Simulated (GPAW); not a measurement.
MnCo:

```
CELL_PARAMETERS angstrom
2.85360 0.00000 0.00000
0.00000 2.85360 0.00000
0.00000 0.00000 2.85360
ATOMIC_POSITIONS crystal
Co 0.50000 0.50000 0.50000
Mn 0.00000 0.00000 0.00000
```

The cell comes from a database or a generator and needn't be the stable form of this composition.

| Property | Result |
| --- | --- |
| Program | GPAW 26.7.0 |
| Task | single point |
| Functional | PBE |
| Potentials or basis | GPAW PAW data sets (gpaw-data 1.2.1) |
| Cutoff | 600 eV |
| Basis | pw |
| k mesh | 9 × 9 × 9 |
| Occupations | fermi-dirac, width 0.05 eV |
| Spin | collinear spin, ferromagnetic start |
| Starting moments | [2.0, 4.0] μB |

On this cell: pressure 0.2 GPa; largest force zero by symmetry; net moment 4.02 μB per cell; site moments Co +1.25; Mn +2.75 μB; band gap on the k mesh none (metal or under the smearing width).

The same run follows on a disturbed copy (atoms moved at random, drawn with an rms of 0.05 Å):

```
Co Mn
1.0
     2.85360    0.00000    0.00000
     0.00000    2.85360    0.00000
     0.00000    0.00000    2.85360
Co Mn
1 1
Cartesian
  1.4243 1.4393 1.3984
  -0.0262 0.0121 -0.0093
```

Question: What does the disturbed cell give?

Answer: The energy (extrapolated to zero smearing) moves by +1.7 meV/atom; pressure 0.3 GPa; largest force 0.227 eV/Å; net moment 4.02 μB per cell; site moments Co +1.25; Mn +2.75 μB; band gap on the k mesh none (metal or under the smearing width).

Forces in eV/Å, atoms in the order of the input:
```
Co  -0.177 -0.003  0.142
Mn   0.177  0.003 -0.142
```

Stress tensor (GPa, compression positive):
```
 0.27  0.00 -0.05
 0.00  0.31  0.00
-0.05  0.00  0.29
```

Timing: of two timed runs behind this (PBE single point; inputs of 2 atoms), the shorter took 45 s of wall time and the longer 7 min, on one thread of Arm Neoverse V1. The hosts were shared with other jobs, which can slow a run.
